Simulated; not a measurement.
# Be2Ag: candidate structures, part 2 of 4

Aim: relax 2 candidate structures of Be2Ag by the same steps and rank them by energy.

DFT PBE, scalar-relativistic, plane waves, PAW.

**4. Full relaxation (candidate A)**

File input.yaml:

```yaml
crystal:
  lattice:
    - [0.0, 3.2034220674, 3.2034220674]
    - [3.2034220674, 0.0, 3.2034220674]
    - [3.2034220674, 3.2034220674, 0.0]
  atoms:
    - { symbol: Be, position: [0.625, 0.625, 0.625] }
    - { symbol: Be, position: [0.125, 0.625, 0.625] }
    - { symbol: Be, position: [0.625, 0.625, 0.125] }
    - { symbol: Be, position: [0.625, 0.125, 0.625] }
    - { symbol: Ag, position: [0.0, 0.0, 0.0] }
    - { symbol: Ag, position: [0.25, 0.25, 0.25] }
basis:
  ecutwfc: 420
kpoints:
  mp_grid: { grid: [10, 10, 10] }
hamiltonian:
  xc: pbe
scf:
  occupations: { method: gaussian, width: 0.1 }
output:
  forces: true
  stress: true
  eigenvalues: true
relax:
  adjacent_minimum: "off"
  f_tol: 0.01
  max_steps: 80
  cell: { stress_tol: 0.05 }
```

The run is started by

```console
$ dft run input.yaml --threads 1 --pin off --max-ram 2560MiB --backend cpu --events-out ev --progress --plain --runs-dir out
```

The log of the run:

```text
Warning: RAYON_NUM_THREADS=1 ignored (pool sized by the plan → 1); use --threads N
Engine: dft, aarch64-unknown-linux-gnu
Pseudopotentials: kind: paw
Pseudopotential: Be, paw, valence charge 2, recommended cutoff 420 eV (normal), Be.paw
Pseudopotential: Ag, paw, valence charge 19, recommended cutoff 420 eV (normal), Ag.paw
Functional definition: PBE
  parameter kappa = 0.804
  parameter beta = 0.06672455060314922
  exchange = pbe_x(kappa = kappa, mu = beta*pi^2/3)
  correlation = pbe_c(beta = beta)
Crystal: 6 atoms, lattice volume = 65.746 Å³
Basis set: ecut = 420 eV, 1243 PW (Γ), exchange–correlation on 64×64×64 points (8 copies of the dense FFT grid, shifted against one another)
Bands: 29, of which v1, the nominal top of the filled ones, is band 23 counted from 1 (22 counted from 0)
Symmetry: 48 space group operations
Space group: Fd-3m (ITA 227), of the structure as read, at distance tolerance 4.0e-5 Å
k-points: 47 of 1000
Non-local potential: Be, projectors of the file, l = 0: 2, l = 1: 2, l = 2: 1
Non-local potential: Ag, projectors of the file, l = 0: 3, l = 1: 2, l = 2: 2, l = 3: 1
PAW form: soft (Blöchl's): semilocal exchange-correlation on the pseudo side does not see the compensation charge
PAW one-centre angular grid: Be, 110 points (default); XC on 64 Gauss nodes
PAW one-centre angular grid: Ag, 590 points (default); XC on 64 Gauss nodes
Initial density: superposition of atomic densities (neutral atoms: chi_scale 0, normalization atom), corrected by the library's trained network
Initial wavefunctions: pseudopotential atomic-orbital guess
Functional: x = pbe(κ = 0.804, μ = 0.2195149727645171), c = pbe(β = 0.06672455060314922)
SCF iter   1: F=—  HF=-15552.049790 eV  |F-HF|=—  |Δ(HF+E_count)|=         —  Δρ=1.12e-3  dr2=1.02e-3  ethr=1.77e-3  ⟨swp⟩=6.4  Hψ=6111  notcnv=0  defer=5
preconditioner: auto → none  [insulator: Δε(μ)=0.129 eV  Ē_g=9.302 eV  σ=0.100 eV  W_gap=0.51  n_scr=14 (ndim 8)  ℏωp=25.1 eV  f_vac=0.000  D(μ)=1.07/eV (n_scr^D=8)  ε∞_Penn≈8.3]
SCF iter   2: F=—  HF=-15552.049705 eV  |F-HF|=—  |Δ(HF+E_count)|=   8.42e-5  Δρ=3.62e-4  dr2=3.73e-5  ethr=2.23e-6  ⟨swp⟩=2.1  Hψ=2438  notcnv=0  defer=6
SCF iter   3: F=—  HF=-15552.049772 eV  |F-HF|=—  |Δ(HF+E_count)|=   6.64e-5  Δρ=1.25e-4  dr2=2.14e-6  ethr=8.11e-8  ⟨swp⟩=2.0  Hψ=1982  notcnv=0  defer=6
iter 4 did not close the SCF: its close was put off for the readings that it lacked (scf_convergence_deferred on its scf_iter line)
SCF iter   4: F=-15552.049776 eV  HF=-15552.049776 eV  |F-HF|=2.24e-7  |Δ(HF+E_count)|=   3.85e-6  Δρ=2.77e-5  dr2=9.98e-8  ethr=4.66e-9  ⟨swp⟩=2.0  Hψ=2002  notcnv=0  defer=6
iter 5 did not close the SCF: its close was put off for the readings that it lacked (scf_convergence_deferred on its scf_iter line)
SCF iter   5: F=-15552.049776 eV  HF=-15552.049776 eV  |F-HF|=4.77e-10  |Δ(HF+E_count)|=   2.48e-7  Δρ=1.86e-6  dr2=8.27e-10  ethr=2.17e-10  ⟨swp⟩=2.0  Hψ=2008  notcnv=0  defer=6
SCF iter   6: F=-15552.049776 eV  HF=-15552.049776 eV  |F-HF|=8.91e-11  |Δ(HF+E_count)|=  7.60e-10  Δρ=3.13e-7  dr2=9.91e-11  ethr=1.80e-12  ⟨swp⟩=4.2  Hψ=4547  notcnv=0
SCF 1 converged in 6 iterations: F = -15552.049776 eV  dr2 = 9.91e-11
relax step   1: F+E_penalty+E_count = -15552.04977601 eV  Δ(F+E_penalty+E_count) = +0.000e0 eV  max|allowed force component| = 1.927e-17 eV/Å  Δτ_max = 0.0000 Å  P = +0.072 GPa  Ω = 65.746 Å³  (6 SCF iters, dr2 threshold 1.00e-7 eV, accepted)
Crystal: 6 atoms, lattice volume = 65.788 Å³
Initial density: handed on by an earlier stage of this run
Initial wavefunctions: those handed on with the density
iter 1 solved again at ethr=5.35e-8 eV; its pass at ethr=3.10e-3 eV (dr2=2.46e-5 eV) is discarded
SCF iter   1: F=—  HF=-15552.049732 eV  |F-HF|=—  |Δ(HF+E_count)|=         —  Δρ=1.38e-4  dr2=2.59e-5  ethr=5.35e-8  ⟨swp⟩=2.0  Hψ=5126  notcnv=0
preconditioner: auto → Kerker (q_TF=auto, 2.570 Å⁻¹)  [metal: Δε(μ)=0.122 eV  Ē_g=9.314 eV  σ=0.100 eV  W_gap=0.50  n_scr=14 (ndim 8)  ℏωp=25.1 eV  f_vac=0.000  D(μ)=1.07/eV (n_scr^D=8)]
SCF iter   2: F=—  HF=-15552.049784 eV  |F-HF|=—  |Δ(HF+E_count)|=   5.22e-5  Δρ=5.31e-5  dr2=4.32e-6  ethr=5.35e-8  ⟨swp⟩=2.1  Hψ=1988  notcnv=0
SCF iter   3: F=—  HF=-15552.049768 eV  |F-HF|=—  |Δ(HF+E_count)|=   1.62e-5  Δρ=2.63e-5  dr2=1.06e-6  ethr=9.40e-9  ⟨swp⟩=1.2  Hψ=1372  notcnv=0
SCF iter   4: F=—  HF=-15552.049768 eV  |F-HF|=—  |Δ(HF+E_count)|=   3.67e-7  Δρ=4.50e-6  dr2=1.31e-8  ethr=2.31e-9  ⟨swp⟩=2.1  Hψ=1998  notcnv=0
SCF iter   5: F=-15552.049768 eV  HF=-15552.049768 eV  |F-HF|=6.80e-10  |Δ(HF+E_count)|=   4.77e-9  Δρ=1.18e-6  dr2=9.85e-10  ethr=2.79e-11  ⟨swp⟩=3.8  Hψ=3911  notcnv=0
SCF 2 converged in 5 iterations: F = -15552.049768 eV  dr2 = 9.85e-10
relax step   2: F+E_penalty+E_count = -15552.04976775 eV  Δ(F+E_penalty+E_count) = +8.262e-6 eV  max|allowed force component| = 4.125e-17 eV/Å  Δτ_max = 0.0000 Å  P = -0.009 GPa  Ω = 65.788 Å³  energy of the carried Pulay correction = -1.640e-5 eV  (5 SCF iters, dr2 threshold 1.28e-8 eV, accepted)
Initial wavefunctions: pseudopotential atomic-orbital guess (no wavefunctions were taken with the density)
iter 1 solved again at ethr=1.14e-8 eV; its pass at ethr=3.10e-3 eV (dr2=5.26e-6 eV) is discarded
SCF iter   1: F=—  HF=-15552.049741 eV  |F-HF|=—  |Δ(HF+E_count)|=         —  Δρ=1.43e-6  dr2=1.85e-9  ethr=1.14e-8  ⟨swp⟩=3.0  Hψ=9516  notcnv=0
preconditioner: auto → Kerker (q_TF=auto, 2.570 Å⁻¹)  [metal: Δε(μ)=0.123 eV  Ē_g=9.312 eV  σ=0.100 eV  W_gap=0.50  n_scr=14 (ndim 8)  ℏωp=25.1 eV  f_vac=0.000  D(μ)=1.07/eV (n_scr^D=8)]
SCF iter   2: F=—  HF=-15552.049777 eV  |F-HF|=—  |Δ(HF+E_count)|=   3.58e-5  Δρ=6.14e-7  dr2=1.57e-10  ethr=4.03e-12  ⟨swp⟩=2.1  Hψ=2434  notcnv=0
SCF iter   3: F=—  HF=-15552.049777 eV  |F-HF|=—  |Δ(HF+E_count)|=  9.09e-12  Δρ=3.14e-7  dr2=6.87e-11  ethr=1.00e-12  ⟨swp⟩=5.2  Hψ=4941  notcnv=0
SCF iter   4: F=-15552.049777 eV  HF=-15552.049777 eV  |F-HF|=1.82e-12  |Δ(HF+E_count)|=  3.64e-12  Δρ=7.94e-8  dr2=7.75e-12  ethr=1.00e-12  ⟨swp⟩=4.0  Hψ=3660  notcnv=0
SCF 3 converged in 4 iterations: F = -15552.049777 eV  dr2 = 7.75e-12
relax step   3: F+E_penalty+E_count = -15552.04977734 eV  Δ(F+E_penalty+E_count) = -9.593e-6 eV  max|allowed force component| = 4.356e-17 eV/Å  Δτ_max = 0.0000 Å  P = -0.009 GPa  Ω = 65.788 Å³  stress off target by 9.40e-3 GPa  SCF on the basis re-selected at this cell (its energy is not comparable with the rows above)  (4 SCF iters)
basis re-selected at this cell: Δ(F+E_penalty+E_count) = -9.593e-6 eV, ΔP = -0.000 GPa vs the last step (what re-selecting the basis moved, of the pressure what is left beyond the Pulay correction that the steps carried, after the strain that the cell walked since its last selection, with what the two solves' SCF thresholds leave and, on support functions, any second-order correction that the steps lacked; it is no measure of the basis error at this ecutwfc). This SCF's stress stands 9.40e-3 GPa from its target on what of the cell is left free (relax.cell.stress_tol is 5.00e-2 GPa) and its largest allowed force component is 4.36e-17 eV/Å (relax.f_tol is 1.00e-2 eV/Å): within both
SCF converged after 4 iterations
Free energy (F): -15552.049777 eV
Harris-Foulkes:  -15552.049777 eV  (|F-HF|=1.82e-12)
Internal energy: -15552.044448 eV  (E = F + TS)
E sigma→0 (E₀):  -15552.047113 eV
Entropy (-TS):   -0.005330 eV (-0.888 meV/atom)
Fermi energy:    13.206262 eV
--- Per-component energies (eV) ---
  E_band       = -593.672342
  E_kinetic    = 1131.121034
  E_local      = -6109.074520  (includes V_loc(G=0)·N_el)
  E_nonlocal   = 172.401264
  E_hartree    = 2792.841089
  E_xc         = -449.225760
  E_vxc        = -553.838917  (∫ρ·V_xc dr)
  E_paw        = -8036.933607  (= ΣΔE_a)
  E_vpaw       = -819.963847  (= ΣTr[D̂ρ^β])
  E_aug_tail   = 0.000613  (compensation charges beyond the density's cutoff)
  E_ewald      = -5053.174560
  E_smearing   = -0.005330  (= −TS)
  E_closure    = 0.000000  (closes the sum)
  Σ components = -15552.049777   (vs F -15552.049777, Δ=0.00e0)
--- Forces (eV/Å), atoms counted from 1 ---
  atom   1  Be     0.00000000    -0.00000000    -0.00000000
  atom   2  Be     0.00000000     0.00000000    -0.00000000
  atom   3  Be     0.00000000     0.00000000    -0.00000000
  atom   4  Be     0.00000000    -0.00000000    -0.00000000
  atom   5  Ag    -0.00000000    -0.00000000    -0.00000000
  atom   6  Ag     0.00000000     0.00000000     0.00000000
  max |Σ_I F_I| component: 1.85e-17 eV/Å
--- Stress (GPa, compression-positive) ---
       -0.009402      -0.000000       0.000000
       -0.000000      -0.009402      -0.000000
        0.000000       0.000000      -0.009402
  P = ⅓ Tr σ = -0.0094 GPa (-0.094 kbar)
--- Band table (eV; the first three rows and the last of 47) ---
  k-point 0: bands = ["-79.7902", "-79.7699", "-43.2694", "-43.2694", "-43.2694", "-43.1962", "-43.1962", "-43.1962", "3.2746", "6.5793", "6.5793", "7.0598", "7.0598", "7.0598", "7.4998", "7.4998", "7.4998", "8.7537", "8.7537", "9.8353", "13.5819", "13.5819", "13.5819", "15.7892", "16.3841", "16.3841", "16.3841", "17.4061", "17.4061"]
  k-point 1: bands = ["-79.7899", "-79.7703", "-43.2700", "-43.2700", "-43.2689", "-43.1968", "-43.1956", "-43.1956", "3.3755", "6.5779", "6.5779", "7.0171", "7.0872", "7.0872", "7.4361", "7.5128", "7.5128", "8.7515", "8.7515", "9.8748", "12.8160", "13.4891", "13.4891", "16.0176", "16.3814", "16.3814", "16.8721", "16.8721", "17.0510"]
  k-point 2: bands = ["-79.7888", "-79.7714", "-43.2717", "-43.2717", "-43.2676", "-43.1982", "-43.1940", "-43.1940", "3.6722", "6.5832", "6.5832", "6.9662", "7.1158", "7.1158", "7.1786", "7.5929", "7.5929", "8.7408", "8.7408", "10.0155", "11.5027", "13.2245", "13.2245", "15.8014", "15.8014", "16.2369", "17.0518", "17.0518", "18.1592"]
  k-point 46: bands = ["-79.7801", "-79.7801", "-43.2819", "-43.2819", "-43.2330", "-43.2330", "-43.1839", "-43.1839", "5.7042", "5.7042", "6.8952", "6.8952", "7.2414", "7.2414", "7.5140", "7.5140", "8.7017", "8.7017", "8.8895", "8.8895", "9.0921", "9.0921", "13.0928", "13.0928", "16.7910", "16.7910", "19.6489", "19.6489", "20.6629"]
--- Relaxed structure (2 steps of the walk, 2 accepted, 1 SCFs on fresh bases) ---
  F+E_penalty+E_count = -15552.04977734 eV   max|allowed force component| = 4.356e-17 eV/Å   (the final SCF, on the basis selected at the relaxed cell)
  cell:  # Å, volume = 65.7885 Å³
    - [1.4967655346630797e-34, 3.204103957010097, 3.204103957010097]
    - [3.204103957010097, 1.019074406579118e-34, 3.204103957010097]
    - [3.204103957010097, 3.204103957010097, 4.776911280839616e-35]
  atoms:
    - { symbol: Be, position: [0.625, 0.625, 0.625] }
    - { symbol: Be, position: [0.125, 0.625, 0.625] }
    - { symbol: Be, position: [0.625, 0.625, 0.125] }
    - { symbol: Be, position: [0.625, 0.125, 0.625] }
    - { symbol: Ag, position: [-7.864137011268897e-35, 6.46157420959091e-35, 7.73366605297327e-35] }
    - { symbol: Ag, position: [0.25000000000000006, 0.25000000000000006, 0.25000000000000006] }
```

It took 15 s on 1 thread of Arm Neoverse V2, shared host; peak memory 0.37 GiB.

Step by step:

```csv
step,E - E(step 1) (eV/cell),largest force component (eV/Å),pressure (GPa),volume (Å³)
1,0.0000,0.0000,0.07,65.75
2,0.0000,0.0000,-0.01,65.79
3,0.0000,0.0000,-0.01,65.79
```

Step 1 is the start. Step 3 repeats the geometry before it on a plane-wave basis chosen anew for that cell, so its energy need not be comparable with the rows above.

Lengths and angles in the start's conventional setting:

|  | before | after | change |
| --- | --- | --- | --- |
| a (Å) | 6.407 | 6.408 | 0.0 % |
| b (Å) | 6.407 | 6.408 | 0.0 % |
| c (Å) | 6.407 | 6.408 | 0.0 % |
| volume (Å³/atom) | 10.96 | 10.96 | +0.1 % |
| shortest distance (Å) | 2.265 | 2.266 | 0.0 % |
| space group (0.01 Å) | Fd-3m | Fd-3m | same |

The run keeps the 48 symmetry operations of the start, so it could not have lowered the symmetry.

**5. Changed: mp_grid.grid [15, 15, 15]**

File input.yaml:

```yaml
crystal:
  lattice:
    - [0.0, 3.204103957, 3.204103957]
    - [3.204103957, 0.0, 3.204103957]
    - [3.204103957, 3.204103957, 0.0]
  atoms:
    - { symbol: Be, position: [0.625, 0.625, 0.625] }
    - { symbol: Be, position: [0.125, 0.625, 0.625] }
    - { symbol: Be, position: [0.625, 0.625, 0.125] }
    - { symbol: Be, position: [0.625, 0.125, 0.625] }
    - { symbol: Ag, position: [0.0, 0.0, 0.0] }
    - { symbol: Ag, position: [0.25, 0.25, 0.25] }
basis:
  ecutwfc: 420
kpoints:
  mp_grid: { grid: [15, 15, 15] }
hamiltonian:
  xc: pbe
scf:
  occupations: { method: gaussian, width: 0.1 }
output:
  forces: true
  eigenvalues: true
  stress: true
```

The run is started by

```console
$ dft run input.yaml --threads 1 --pin off --max-ram 2560MiB --backend cpu --events-out ev --progress --plain --runs-dir out
```

The log of the run (excerpt; [...] marks lines left out):

```text
Warning: RAYON_NUM_THREADS=1 ignored (pool sized by the plan → 1); use --threads N
[...]
Pseudopotentials: kind: paw
Pseudopotential: Be, paw, valence charge 2, recommended cutoff 420 eV (normal), Be.paw
Pseudopotential: Ag, paw, valence charge 19, recommended cutoff 420 eV (normal), Ag.paw
Functional definition: PBE
[...]
Crystal: 6 atoms, lattice volume = 65.788 Å³
[...]
  atom   3  Be    -0.00000000    -0.00000000     0.00000000
  atom   4  Be     0.00000000     0.00000000     0.00000000
  atom   5  Ag    -0.00000000    -0.00000000    -0.00000000
  atom   6  Ag     0.00000000    -0.00000000    -0.00000000
[...]
--- Stress (GPa, compression-positive) ---
        0.038618       0.000000       0.000000
        0.000000       0.038618       0.000000
        0.000000       0.000000       0.038618
  P = ⅓ Tr σ = 0.0386 GPa (0.386 kbar)
--- Band table (eV; the first three rows and the last of 120) ---
[...]
```

Wall time 11 s (1 thread of Arm Neoverse V2, shared host); peak memory 0.43 GiB.

| run | ending | energy change | pressure (GPa) | gap (eV) | force (eV/Å) | cycles | time |
| --- | --- | --- | --- | --- | --- | --- | --- |
| step 4 | converged | 0 | 0.0 | 0.00 | 0.00 | - | 15 s |
| variant | converged | -0.7 meV/atom | 0.0 | 0.00 | 0.00 | 6 | 11 s |

Changing the k-point mesh moves the energy by -0.7 meV/atom. The energy is not variational in the mesh, so the sign tells nothing.

**6. Candidate B: Hg2Rh type (P4/mmm, No. 123)**

The structure is tetragonal, space group P4/mmm (No. 123). Conventional cell: a = 3.603 Å, b = 3.603 Å, c = 2.374 Å, α = 90.00°, β = 90.00°, γ = 90.00°. Be (site symmetry mmm) is surrounded by 4 Ag at 2.16 Å and 2 Be at 2.37 Å. Ag (site symmetry 4/mmm) is surrounded by 8 Be at 2.16 Å and 2 Ag at 2.37 Å.

```xyz
3
Lattice="3.6034 0.0000 0.0000 0.0000 3.6034 0.0000 0.0000 0.0000 2.3738" Properties=species:S:1:pos:R:3 pbc="T T T"
Be    0.0000    1.8017    1.1869
Be    1.8017    0.0000    1.1869
Ag    0.0000    0.0000    0.0000
```

**7. Probe: one point at the start (candidate B)**

File input.yaml:

```yaml
crystal:
  lattice:
    - [3.6034101247, 0.0, 0.0]
    - [0.0, 3.6034101247, 0.0]
    - [0.0, 0.0, 2.3737691834]
  atoms:
    - { symbol: Be, position: [0.0, 0.5, 0.5] }
    - { symbol: Be, position: [0.5, 0.0, 0.5] }
    - { symbol: Ag, position: [0.0, 0.0, 0.0] }
basis:
  ecutwfc: 420
kpoints:
  mp_grid: { grid: [6, 6, 8] }
hamiltonian:
  xc: pbe
scf:
  occupations: { method: gaussian, width: 0.1 }
  lower_state_search: "off"
output:
  forces: true
  stress: true
  eigenvalues: true
```

The run is started by

```console
$ dft run input.yaml --threads 1 --pin off --max-ram 2560MiB --backend cpu --events-out ev --progress --plain --runs-dir out
```

The log of the run (excerpt; [...] marks lines left out):

```text
[...]
SCF converged after 6 iterations
Free energy (F): -7772.589696 eV
[...]
E sigma→0 (E₀):  -7772.588598 eV
Entropy (-TS):   -0.002196 eV (-0.732 meV/atom)
Fermi energy:    14.701691 eV
[...]
--- Forces (eV/Å), atoms counted from 1 ---
  atom   1  Be     0.00000000     0.00000000     0.00000000
  atom   2  Be    -0.00000000    -0.00000000    -0.00000000
  atom   3  Ag    -0.00000000     0.00000000     0.00000000
[...]
--- Stress (GPa, compression-positive) ---
       55.492307       0.000000      -0.000000
        0.000000      55.492307       0.000000
       -0.000000       0.000000      83.544957
  P = ⅓ Tr σ = 64.8432 GPa (648.432 kbar)
--- Band table (eV; the first three rows and the last of 50) ---
  k-point 0: bands = ["-80.2546", "-43.6823", "-43.6823", "-43.4325", "3.6200", "5.0624", "5.8974", "7.4616", "8.8142", "8.8142", "12.5273", "12.5273", "20.0843", "20.1146", "21.5595", "21.5595"]
[...]
```

It took 1.5 s on 1 thread of Arm Neoverse V2, shared host; peak memory 0.28 GiB.

From the probe: pressure 64.8 GPa, largest force 0.00 eV/Å, gap on this mesh none (metal). Stress or forces are large, so a loose relaxation on a coarse mesh comes first.

[end of part 2 of 4]
